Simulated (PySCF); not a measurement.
# InC⁻ (triplet): the SCF solver's settings

Do solver options change the result for InC⁻ (triplet), or only the number of cycles?

Computed with PySCF 2.14.0. Level: method and basis as typed in the scripts.

9 further runs of the same task are left out: 2 for a known fault of the program, 7 that didn't finish.

**1. The starting structure**

InC⁻ (triplet): 2 atoms, charge -1, spin multiplicity 3.

Bond lengths: In1–C2 2.200 Å.

**2. The base run**

Contents of input.py:

```python
from pyscf import gto, dft

mol = gto.M(
    atom='In 0 0 0; C 0 0 2.2',
    basis='def2-svp',
    ecp={'In': 'def2-svp'},
    charge=-1,
    spin=2,
    verbose=4,
)
mf = dft.UKS(mol, xc='m06l')
mf.kernel()
g = mf.nuc_grad_method()
g.grid_response = True
g.kernel()
mf.dip_moment()
print('orbital energies (hartree):', [e[max(0, n-3):n+3].round(4) for e, n in zip(mf.mo_energy, mol.nelec)])
```

Started as:

```bash
$ OMP_NUM_THREADS=1 python input.py
```

Its log is not repeated here.

It gives: E(SCF) = -228.186334 Eh, ⟨S²⟩ = 2.265, gradient on the second atom 0.0090 Eh/bohr.

The bond length is a typed value, not an optimised one. The dipole of an ion depends on the origin. The triplet is typed in the script; nothing here shows that it is the ground state.

**3. Convergence threshold 1e-07 hartree**

Run 1 changes convergence threshold: default → 1e-07 hartree.

Changes to input.py since step 2:

```diff
@@ -11,2 +11,3 @@
 mf = dft.UKS(mol, xc='m06l')
+mf.conv_tol = 1e-07
 mf.kernel()
```

Started as:

```bash
$ OMP_NUM_THREADS=1 python input.py
```

The program printed:

```text
PySCF version 2.14.0

[INPUT] verbose = 4
[INPUT] num. atoms = 2
[INPUT] num. electrons = 28
[INPUT] charge = -1
[INPUT] spin (= nelec alpha-beta = 2S) = 2
[INPUT] symmetry False subgroup None
[INPUT] Mole.unit = angstrom
[INPUT] Symbol           X                Y                Z      unit          X                Y                Z       unit  Magmom
[INPUT]  1 In     0.000000000000   0.000000000000   0.000000000000 AA    0.000000000000   0.000000000000   0.000000000000 Bohr   0.0
[INPUT]  2 C      0.000000000000   0.000000000000   2.200000000000 AA    0.000000000000   0.000000000000   4.157397474043 Bohr   0.0

nuclear repulsion = 30.3074220799636
number of shells = 16
number of NR pGTOs = 85
number of NR cGTOs = 40
basis = def2-svp
ecp = {'In': 'def2-svp'}

******** <class 'pyscf.dft.uks.UKS'> ********
method = UKS
initial guess = minao
damping factor = 0
level_shift factor = 0
DIIS = <class 'pyscf.scf.diis.CDIIS'>
diis_start_cycle = 1
diis_space = 8
diis_damp = 0
SCF conv_tol = 1e-07
SCF conv_tol_grad = None
SCF max_cycles = 50
direct_scf = True
direct_scf_tol = 1e-13
number electrons alpha = 15  beta = 13
XC library pyscf.dft.libxc version 7.0.0
    S. Lehtola, C. Steigemann, M. J.T. Oliveira, and M. A.L. Marques.,  SoftwareX 7, 1–5 (2018)
XC functionals = m06l
    Y. Zhao and D. G. Truhlar.,  J. Chem. Phys. 125, 194101 (2006)
    Y. Zhao and D. G. Truhlar.,  J. Chem. Phys. 125, 194101 (2006)
    Y. Zhao and D. G. Truhlar.,  Theor. Chem. Acc. 120, 215 (2008)
radial grids:
    Treutler-Ahlrichs [JCP 102, 346 (1995); DOI:10.1063/1.469408] (M4) radial grids

becke partition: Becke, JCP 88, 2547 (1988); DOI:10.1063/1.454033
pruning grids: <function nwchem_prune>
grids dens level: 3
symmetrized grids: False
atomic radii adjust function: <function treutler_atomic_radii_adjust>
small_rho_cutoff = 0
Set gradient conv threshold to 0.000316228
tot grids = 35992
init E= -207.290938841321
[... the frontier-level lines of each cycle are left out ...]

cycle= 1 E= -226.474715439298  delta_E= -19.2  |g|= 1.46  |ddm|= 8.71
cycle= 2 E= -197.356135218389  delta_E= 29.1  |g|= 6.43  |ddm|= 7.73

cycle= 3 E= -226.676537689964  delta_E= -29.3  |g|= 1.23  |ddm|= 6.23

cycle= 4 E= -226.839622123869  delta_E= -0.163  |g|= 0.934  |ddm|= 2.73

cycle= 5 E= -227.629870977501  delta_E= -0.79  |g|= 0.721  |ddm|= 2.39
cycle= 6 E= -228.006993314286  delta_E= -0.377  |g|= 0.446  |ddm|= 0.647
cycle= 7 E= -228.03879303252  delta_E= -0.0318  |g|= 0.383  |ddm|= 0.257
cycle= 8 E= -228.134366658928  delta_E= -0.0956  |g|= 0.228  |ddm|= 0.248
cycle= 9 E= -228.184913659001  delta_E= -0.0505  |g|= 0.0273  |ddm|= 0.31
cycle= 10 E= -228.185679002896  delta_E= -0.000765  |g|= 0.0203  |ddm|= 0.0747
cycle= 11 E= -228.186210582889  delta_E= -0.000532  |g|= 0.00635  |ddm|= 0.0506
cycle= 12 E= -228.186281448273  delta_E= -7.09e-05  |g|= 0.00297  |ddm|= 0.0174
cycle= 13 E= -228.186327252935  delta_E= -4.58e-05  |g|= 0.000946  |ddm|= 0.0222
cycle= 14 E= -228.186333379958  delta_E= -6.13e-06  |g|= 0.00045  |ddm|= 0.0117
cycle= 15 E= -228.186333597887  delta_E= -2.18e-07  |g|= 5.75e-05  |ddm|= 0.000797
cycle= 16 E= -228.186333601921  delta_E= -4.03e-09  |g|= 1.82e-05  |ddm|= 0.000234
Extra cycle  E= -228.186333599731  delta_E= 2.19e-09  |g|= 6.13e-05  |ddm|= 0.000205
converged SCF energy = -228.186333599731  <S^2> = 2.264809  2S+1 = 3.1716299

******** <class 'pyscf.grad.uks.Gradients'> for <class 'pyscf.dft.uks.UKS'> ********
unit = Eh/Bohr
grid_response = True
--------------- UKS gradients ---------------
         x                y                z
0 In     0.0000000000    -0.0000000000    -0.0089662298
1 C    -0.0000000000     0.0000000000     0.0089662298
----------------------------------------------

WARN: System has nonzero charge -1; the dipole moment is origin-dependent.
Location of origin: [0. 0. 0.]

Dipole moment(X, Y, Z, Debye):  0.00000, -0.00000, -4.57653
orbital energies (hartree): [array([0.01  , 0.0208, 0.0257, 0.1228, 0.1297, 0.1975]), array([-0.208 , -0.058 ,  0.072 ,  0.0814,  0.1037,  0.1665])]
```

It took 6.3 s on 1 thread of Arm Neoverse V1, shared host.

Result: E(SCF) = -228.186334 Eh (no change), 16 cycles, ⟨S²⟩ = 2.265, gradient on the second atom 0.0090 Eh/bohr.

**4. DIIS space 4**

Run 2 changes DIIS space: default → 4.

Changes to input.py since step 2:

```diff
@@ -11,2 +11,3 @@
 mf = dft.UKS(mol, xc='m06l')
+mf.diis_space = 4
 mf.kernel()
```

Started as:

```bash
$ OMP_NUM_THREADS=1 python input.py
```

The program printed:

```text
PySCF version 2.14.0

[INPUT] verbose = 4
[INPUT] num. atoms = 2
[INPUT] num. electrons = 28
[INPUT] charge = -1
[INPUT] spin (= nelec alpha-beta = 2S) = 2
[INPUT] symmetry False subgroup None
[INPUT] Mole.unit = angstrom
[INPUT] Symbol           X                Y                Z      unit          X                Y                Z       unit  Magmom
[INPUT]  1 In     0.000000000000   0.000000000000   0.000000000000 AA    0.000000000000   0.000000000000   0.000000000000 Bohr   0.0
[INPUT]  2 C      0.000000000000   0.000000000000   2.200000000000 AA    0.000000000000   0.000000000000   4.157397474043 Bohr   0.0

nuclear repulsion = 30.3074220799636
number of shells = 16
number of NR pGTOs = 85
number of NR cGTOs = 40
basis = def2-svp
ecp = {'In': 'def2-svp'}

******** <class 'pyscf.dft.uks.UKS'> ********
method = UKS
initial guess = minao
damping factor = 0
level_shift factor = 0
DIIS = <class 'pyscf.scf.diis.CDIIS'>
diis_start_cycle = 1
diis_space = 4
diis_damp = 0
SCF conv_tol = 1e-09
SCF conv_tol_grad = None
SCF max_cycles = 50
direct_scf = True
direct_scf_tol = 1e-13
number electrons alpha = 15  beta = 13
XC library pyscf.dft.libxc version 7.0.0
    S. Lehtola, C. Steigemann, M. J.T. Oliveira, and M. A.L. Marques.,  SoftwareX 7, 1–5 (2018)
XC functionals = m06l
    Y. Zhao and D. G. Truhlar.,  J. Chem. Phys. 125, 194101 (2006)
    Y. Zhao and D. G. Truhlar.,  J. Chem. Phys. 125, 194101 (2006)
    Y. Zhao and D. G. Truhlar.,  Theor. Chem. Acc. 120, 215 (2008)
radial grids:
    Treutler-Ahlrichs [JCP 102, 346 (1995); DOI:10.1063/1.469408] (M4) radial grids

becke partition: Becke, JCP 88, 2547 (1988); DOI:10.1063/1.454033
pruning grids: <function nwchem_prune>
grids dens level: 3
symmetrized grids: False
atomic radii adjust function: <function treutler_atomic_radii_adjust>
small_rho_cutoff = 0
Set gradient conv threshold to 3.16228e-05
tot grids = 35992
init E= -207.290938841321
[... the frontier-level lines of each cycle are left out ...]

cycle= 1 E= -226.474715439298  delta_E= -19.2  |g|= 1.46  |ddm|= 8.71
cycle= 2 E= -197.356135218389  delta_E= 29.1  |g|= 6.43  |ddm|= 7.73

cycle= 3 E= -226.676537689964  delta_E= -29.3  |g|= 1.23  |ddm|= 6.23

cycle= 4 E= -226.839622123869  delta_E= -0.163  |g|= 0.934  |ddm|= 2.73

cycle= 5 E= -227.629870977501  delta_E= -0.79  |g|= 0.721  |ddm|= 2.39
cycle= 6 E= -227.997004639143  delta_E= -0.367  |g|= 0.459  |ddm|= 0.666
cycle= 7 E= -227.993446279874  delta_E= 0.00356  |g|= 0.437  |ddm|= 0.356
cycle= 8 E= -228.086823649998  delta_E= -0.0934  |g|= 0.314  |ddm|= 0.217
cycle= 9 E= -227.942359544922  delta_E= 0.144  |g|= 0.479  |ddm|= 1.02
cycle= 10 E= -228.184939402572  delta_E= -0.243  |g|= 0.0269  |ddm|= 0.662
cycle= 11 E= -228.185884824152  delta_E= -0.000945  |g|= 0.00952  |ddm|= 0.0601
cycle= 12 E= -228.186178520749  delta_E= -0.000294  |g|= 0.00506  |ddm|= 0.044
cycle= 13 E= -228.186294248826  delta_E= -0.000116  |g|= 0.0029  |ddm|= 0.0313
cycle= 14 E= -228.186326840461  delta_E= -3.26e-05  |g|= 0.00188  |ddm|= 0.0198
cycle= 15 E= -228.186333068276  delta_E= -6.23e-06  |g|= 0.000698  |ddm|= 0.00919
cycle= 16 E= -228.186333573219  delta_E= -5.05e-07  |g|= 0.000133  |ddm|= 0.00172
cycle= 17 E= -228.186333592107  delta_E= -1.89e-08  |g|= 7.73e-05  |ddm|= 0.000405
cycle= 18 E= -228.186333598741  delta_E= -6.63e-09  |g|= 2.1e-05  |ddm|= 0.000249
cycle= 19 E= -228.186333600327  delta_E= -1.59e-09  |g|= 2.25e-05  |ddm|= 0.00019
cycle= 20 E= -228.186333601502  delta_E= -1.18e-09  |g|= 1.22e-05  |ddm|= 0.000118
cycle= 21 E= -228.186333603453  delta_E= -1.95e-09  |g|= 1.11e-05  |ddm|= 0.000285
cycle= 22 E= -228.18633360464  delta_E= -1.19e-09  |g|= 1.11e-05  |ddm|= 0.000183
cycle= 23 E= -228.186333606109  delta_E= -1.47e-09  |g|= 1.11e-05  |ddm|= 0.000228
cycle= 24 E= -228.18633360675  delta_E= -6.41e-10  |g|= 1.09e-05  |ddm|= 9.93e-05
Extra cycle  E= -228.186333607887  delta_E= -1.14e-09  |g|= 1.09e-05  |ddm|= 0.000177
converged SCF energy = -228.186333607887  <S^2> = 2.2647924  2S+1 = 3.1716194

******** <class 'pyscf.grad.uks.Gradients'> for <class 'pyscf.dft.uks.UKS'> ********
unit = Eh/Bohr
grid_response = True
--------------- UKS gradients ---------------
         x                y                z
0 In    -0.0000000000     0.0000000000    -0.0089615590
1 C     0.0000000000    -0.0000000000     0.0089615590
----------------------------------------------

WARN: System has nonzero charge -1; the dipole moment is origin-dependent.
Location of origin: [0. 0. 0.]

Dipole moment(X, Y, Z, Debye): -0.00000,  0.00000, -4.57799
orbital energies (hartree): [array([0.01  , 0.0208, 0.0257, 0.1228, 0.1297, 0.1975]), array([-0.2081, -0.058 ,  0.072 ,  0.0814,  0.1037,  0.1665])]
```

It took 8 s on 1 thread of Arm Neoverse V1, shared host.

Result: E(SCF) = -228.186334 Eh (no change), 24 cycles, ⟨S²⟩ = 2.265, gradient on the second atom 0.0090 Eh/bohr.

**5. Second-order solver on**

Run 3 changes second-order solver: off → on.

Changes to input.py since step 2:

```diff
@@ -11,2 +11,3 @@
 mf = dft.UKS(mol, xc='m06l')
+mf = mf.newton()
 mf.kernel()
```

Started as:

```bash
$ OMP_NUM_THREADS=1 python input.py
```

The program printed:

```text
PySCF version 2.14.0

[INPUT] verbose = 4
[INPUT] num. atoms = 2
[INPUT] num. electrons = 28
[INPUT] charge = -1
[INPUT] spin (= nelec alpha-beta = 2S) = 2
[INPUT] symmetry False subgroup None
[INPUT] Mole.unit = angstrom
[INPUT] Symbol           X                Y                Z      unit          X                Y                Z       unit  Magmom
[INPUT]  1 In     0.000000000000   0.000000000000   0.000000000000 AA    0.000000000000   0.000000000000   0.000000000000 Bohr   0.0
[INPUT]  2 C      0.000000000000   0.000000000000   2.200000000000 AA    0.000000000000   0.000000000000   4.157397474043 Bohr   0.0

nuclear repulsion = 30.3074220799636
number of shells = 16
number of NR pGTOs = 85
number of NR cGTOs = 40
basis = def2-svp
ecp = {'In': 'def2-svp'}

******** <class 'pyscf.soscf.newton_ah.SecondOrderUKS'> ********
method = SecondOrderUKS
initial guess = minao
damping factor = 0
level_shift factor = 0
DIIS = <class 'pyscf.scf.diis.CDIIS'>
diis_start_cycle = 1
diis_space = 8
diis_damp = 0
SCF conv_tol = 1e-09
SCF conv_tol_grad = None
SCF max_cycles = 50
direct_scf = True
direct_scf_tol = 1e-13
number electrons alpha = 15  beta = 13
XC library pyscf.dft.libxc version 7.0.0
    S. Lehtola, C. Steigemann, M. J.T. Oliveira, and M. A.L. Marques.,  SoftwareX 7, 1–5 (2018)
XC functionals = m06l
    Y. Zhao and D. G. Truhlar.,  J. Chem. Phys. 125, 194101 (2006)
    Y. Zhao and D. G. Truhlar.,  J. Chem. Phys. 125, 194101 (2006)
    Y. Zhao and D. G. Truhlar.,  Theor. Chem. Acc. 120, 215 (2008)
radial grids:
    Treutler-Ahlrichs [JCP 102, 346 (1995); DOI:10.1063/1.469408] (M4) radial grids

becke partition: Becke, JCP 88, 2547 (1988); DOI:10.1063/1.454033
pruning grids: <function nwchem_prune>
grids dens level: 3
symmetrized grids: False
atomic radii adjust function: <function treutler_atomic_radii_adjust>
small_rho_cutoff = 0
******** <class 'pyscf.dft.uks.UKS'> Newton solver flags ********
SCF tol = 1e-09
conv_tol_grad = None
max. SCF cycles = 50
direct_scf = True
direct_scf_tol = 1e-13
max_cycle_inner = 12
max_stepsize = 0.05
ah_start_tol = 1e+09
ah_level_shift = 0
ah_conv_tol = 1e-12
ah_lindep = 1e-14
ah_start_cycle = 1
ah_max_cycle = 40
ah_grad_trust_region = 2.5
kf_interval = 4
kf_trust_region = 5
canonicalization = True
Set conv_tol_grad to 3.16228e-05
tot grids = 35992
[... the frontier-level lines of each cycle are left out ...]

Initial guess E= -226.474715439298  |g|= 1.46099
macro= 0  E= -227.784743301362  delta_E= -1.31003  |g|= 0.965266  3 KF 15 JK
macro= 1  E= -228.179281288187  delta_E= -0.394538  |g|= 0.0847312  4 KF 20 JK
macro= 2  E= -228.186260111088  delta_E= -0.00697882  |g|= 0.00515819  4 KF 15 JK
macro= 3  E= -228.18633356941  delta_E= -7.34583e-05  |g|= 5.36171e-05  3 KF 13 JK
macro= 4  E= -228.18633356941  delta_E= -1.7053e-13  |g|= 1.02465e-05  1 KF 2 JK
Canonicalize SCF orbitals
macro X = 5  E=-228.18633356941  |g|= 1.02465e-05  total 16 KF 71 JK
converged SCF energy = -228.18633356941  <S^2> = 2.2648506  2S+1 = 3.1716561

******** <class 'pyscf.grad.uks.Gradients'> for <class 'pyscf.soscf.newton_ah.SecondOrderUKS'> ********
unit = Eh/Bohr
grid_response = True
--------------- SecondOrderUKS gradients ---------------
         x                y                z
0 In    -0.0000000000    -0.0000000000    -0.0089586089
1 C     0.0000000000     0.0000000000     0.0089586089
----------------------------------------------

WARN: System has nonzero charge -1; the dipole moment is origin-dependent.
Location of origin: [0. 0. 0.]

Dipole moment(X, Y, Z, Debye): -0.00000, -0.00000, -4.57798
orbital energies (hartree): [array([0.01  , 0.0208, 0.0257, 0.1228, 0.1297, 0.1975]), array([-0.2081, -0.058 ,  0.072 ,  0.0814,  0.1037,  0.1665])]
```

It took 20 s on 1 thread of Arm Neoverse V1, shared host.

Result: E(SCF) = -228.186334 Eh (no change), 5 macro-iterations, ⟨S²⟩ = 2.265, gradient on the second atom 0.0090 Eh/bohr.

(Continued in part 2 of 2.)
